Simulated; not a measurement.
# C2H4ClI: trial inputs and their diagnosis

Aim: try 3 inputs for C2H4ClI as typed, read how each ends, and find what has to change.

Computed with an electronic-structure code, Gaussian basis. Level: the settings change from run to run.

1 further run of the same task is left out (for a known fault of the program). Runs told in other sessions of the task aren't counted.

### Step 1. The molecule

An earlier PBE0-D4 in a triple-zeta def2 set relaxation fixed the geometry. I takes a core potential in def2 sets; no spin-orbit term is included.

SMILES `ClCCI`, 8 atoms, charge 0, spin multiplicity 1.

Atoms are counted from 1 here; the program's logs count them from 0.

Bond lengths: Cl1–C2 1.776 Å, C2–C3 1.503 Å, C2–H5 1.089 Å, C2–H6 1.092 Å, C3–I4 2.138 Å, C3–H7 1.088 Å, C3–H8 1.089 Å. Angles: Cl1–C2–C3 112.8°, Cl1–C2–H5 107.3°, Cl1–C2–H6 106.5°, C3–C2–H5 111.9°, C3–C2–H6 109.1°, H5–C2–H6 109.0°, C2–C3–I4 113.4°, C2–C3–H7 111.9°, C2–C3–H8 110.0°, I4–C3–H7 106.1°, I4–C3–H8 105.4°, H7–C3–H8 109.7°.

### Step 2. Attempt 1

Contents of in.yaml:

```yaml
crystal:
  periodic: [false, false, false]
  atoms:
    - {symbol: Cl, position_ang: [-1.720793, 1.069420, 0.527787]}
    - {symbol: C, position_ang: [-0.037330, 0.713884, 0.253177]}
    - {symbol: C, position_ang: [0.327673, -0.659183, -0.059754]}
    - {symbol: I, position_ang: [-0.495140, -1.367743, -1.927712]}
    - {symbol: H, position_ang: [0.309860, 1.347893, -0.564380]}
    - {symbol: H, position_ang: [0.504538, 1.021060, 1.174132]}
    - {symbol: H, position_ang: [-0.200574, -1.347362, 0.653085]}
    - {symbol: H, position_ang: [1.357315, -0.837856, -0.096885]}
basis:
  gaussian: {orbitals: def2-SVP, nuclear_model: gaussian, point_charges: [{charge: -1.00, position_ang: [6.053, -0.283, 0.772]}]}
hamiltonian: {xc: {name: PBE0-DH}}
kpoints: {mp_grid: {grid: [2, 2, 2]}}
```

Launch:

```console
$ dft run in.yaml --threads 4 --pin off --events-out ev --progress --plain --max-ram 10444MiB
```

Standard output:

```text
Error: invalid value for `basis.gaussian`: such a run doesn't read kpoints; remove what it names
```

It took 0.05 s on 4 threads of Arm Neoverse V2, shared host.

Diagnosis: Refused before any calculation. The input holds a key that doesn't belong there. Its coordinates are also moved off the relaxed structure (shortest distance 1.05 Å, against 1.09 Å), and have to be restored too. 

### Step 3. Attempt 2

Contents of in.yaml:

```yaml
crystal:
  periodic: [false, false, false]
  atoms:
    - {symbol: Cl, position_ang: [-1.741618, 1.038420, 0.521662]}
    - {symbol: C, position_ang: [-0.012172, 0.740933, 0.247038]}
    - {symbol: C, position_ang: [0.289345, -0.699098, -0.058190]}
    - {symbol: I, position_ang: [-0.486392, -1.347397, -1.942535]}
    - {symbol: H, position_ang: [0.307013, 1.401398, -0.557943]}
    - {symbol: H, position_ang: [0.502515, 1.027561, 1.166918]}
    - {symbol: H, position_ang: [-0.133094, -1.368722, 0.687474]}
    - {symbol: H, position_ang: [1.366502, -0.850095, -0.120323]}
basis:
  gaussian: {orbitals: def2-TZVP}
magnetization: {spin_polarized: true, initial_magnetization: 8}
hamiltonian: {xc: {name: r2SCAN0}, dispersion: d3bjatm, pseudopotentials: {relativity: scalar}}
output: {forces: true}
```

Launched as before.

Standard output (excerpt; [...] marks lines left out):

```text
Functional definition: r2SCAN0
  name "r2SCAN0"
  cite "Bursch, Neugebauer, Ehlert & Grimme, J. Chem. Phys. 156, 134105 (2022) doi:10.1063/5.0086040"
  cite "Furness, Kaplan, Ning, Perdew & Sun, J. Phys. Chem. Lett. 11, 8208 (2020) doi:10.1021/acs.jpclett.0c02405"
  cite "Furness, Kaplan, Ning, Perdew & Sun, J. Phys. Chem. Lett. 11, 9248 (2020) doi:10.1021/acs.jpclett.0c03077"
  parent r2scan
[...]
1222 factors; their error is unknown
[...]
mean field -22770.45623815 eV, -836.7988323824 hartree, gradient 2.2e-6 eV, S^2 20.017486; 8 other end points of the search recorded, 0 dependent functions left out
[...]
reference -22770.45624877 eV, -836.7988327728 hartree; 33, 25 occupied and 140, 148 virtual orbitals, 1222 factors
Total energy: -22770.52435178 eV, -836.8013355123 hartree
Relativity: scalar
Atom 0 at    -1.741618     1.038420     0.521662 Å, force    -4.868466     1.443197     0.932733 eV/Å
Atom 1 at    -0.012172     0.740933     0.247038 Å, force     2.837511    -4.840470     0.522575 eV/Å
Atom 2 at     0.289345    -0.699098    -0.058190 Å, force     0.175311     2.508563     1.645858 eV/Å
Atom 3 at    -0.486392    -1.347397    -1.942535 Å, force    -0.663199    -1.191675    -2.506868 eV/Å
Atom 4 at     0.307013     1.401398    -0.557943 Å, force     0.588318     2.332489    -2.972998 eV/Å
Atom 5 at     0.502515     1.027561     1.166918 Å, force     1.139816     1.317919     2.250654 eV/Å
Atom 6 at    -0.133094    -1.368722     0.687474 Å, force    -1.422148    -1.197117     0.840685 eV/Å
Atom 7 at     1.366502    -0.850095    -0.120323 Å, force     2.212857    -0.372906    -0.712638 eV/Å
Dipole moment:    -0.773164    -0.357722    -0.570665 e Å
```

It took 44 s on 4 threads of Arm Neoverse V2, shared host; peak memory 0.88 GiB.

What is wrong: The run converged, but a converged run isn't a right one. The spin is set far too high for this molecule. It asks for 8 unpaired electrons; the ground state has 0. Its energy belongs to an excited spin state, not the ground state. Cure: set initial_magnetization back to that of the ground state.

### Step 4. Attempt 3

Contents of in.yaml:

```yaml
crystal:
  periodic: [false, false, false]
  atoms:
    - {symbol: Cl, position_ang: [-1.759359, 1.048595, 0.536769]}
    - {symbol: C, position_ang: [0.044784, 0.696286, 0.266150]}
    - {symbol: C, position_ang: [0.265274, -0.760938, -0.082909]}
    - {symbol: I, position_ang: [-0.496673, -1.293135, -1.874674]}
    - {symbol: H, position_ang: [0.332587, 1.378400, -0.558718]}
    - {symbol: H, position_ang: [0.540827, 1.065662, 1.170896]}
    - {symbol: H, position_ang: [-0.119343, -1.365078, 0.752935]}
    - {symbol: H, position_ang: [1.398417, -0.854009, -0.070555]}
basis:
  gaussian: {orbitals: def2-TZVP}
hamiltonian: {xc: {name: HF}}
correlation: {method: mp2, frozen_orbitals: {Cl: 9}}
scf: {lower_state_search: off}
```

Same command.

Standard output:

```text
Functional definition: HF
  name "HF"
  cite "Fock, Z. Phys. 61, 126 (1930) doi:10.1007/BF01340294"
  parent pbe
  exchange = exact_x
  correlation = 0
these checks for a lower state are left out or cut short: stability, starts, cluster_reference, orbital_swaps, neighbouring_geometries, increment
Error: "frozen_orbitals" has no count for C
```

It took 0.05 s on 4 threads of Arm Neoverse V2, shared host.

Diagnosis: Refused before any calculation. Frozen orbitals are typed for one element alone, and the program wants a count for each. Its coordinates are also moved off the relaxed structure (shortest distance 1.10 Å, against 1.09 Å), and have to be restored too. Fix: leave frozen_orbitals out, or give every element a count that its core really has.

### Step 5. Summary

| attempt | level | ended | cause | time |
| --- | --- | --- | --- | --- |
| 1 | PBE0-DH/def2-SVP | refused | the input holds a key that doesn't belong there | 0.05 s |
| 2 | r2SCAN0/def2-TZVP | converged | the spin is set far too high for this molecule | 44 s |
| 3 | MP2/def2-TZVP | refused | frozen orbitals are typed for one element alone, and the program wants a count for each | 0.05 s |

**Reading.** 2 refused, 1 converged. A refusal costs next to no computing time. The dangerous case is the input that converges on a wrong geometry, charge, spin, basis or grid: often only a look at the input shows it.
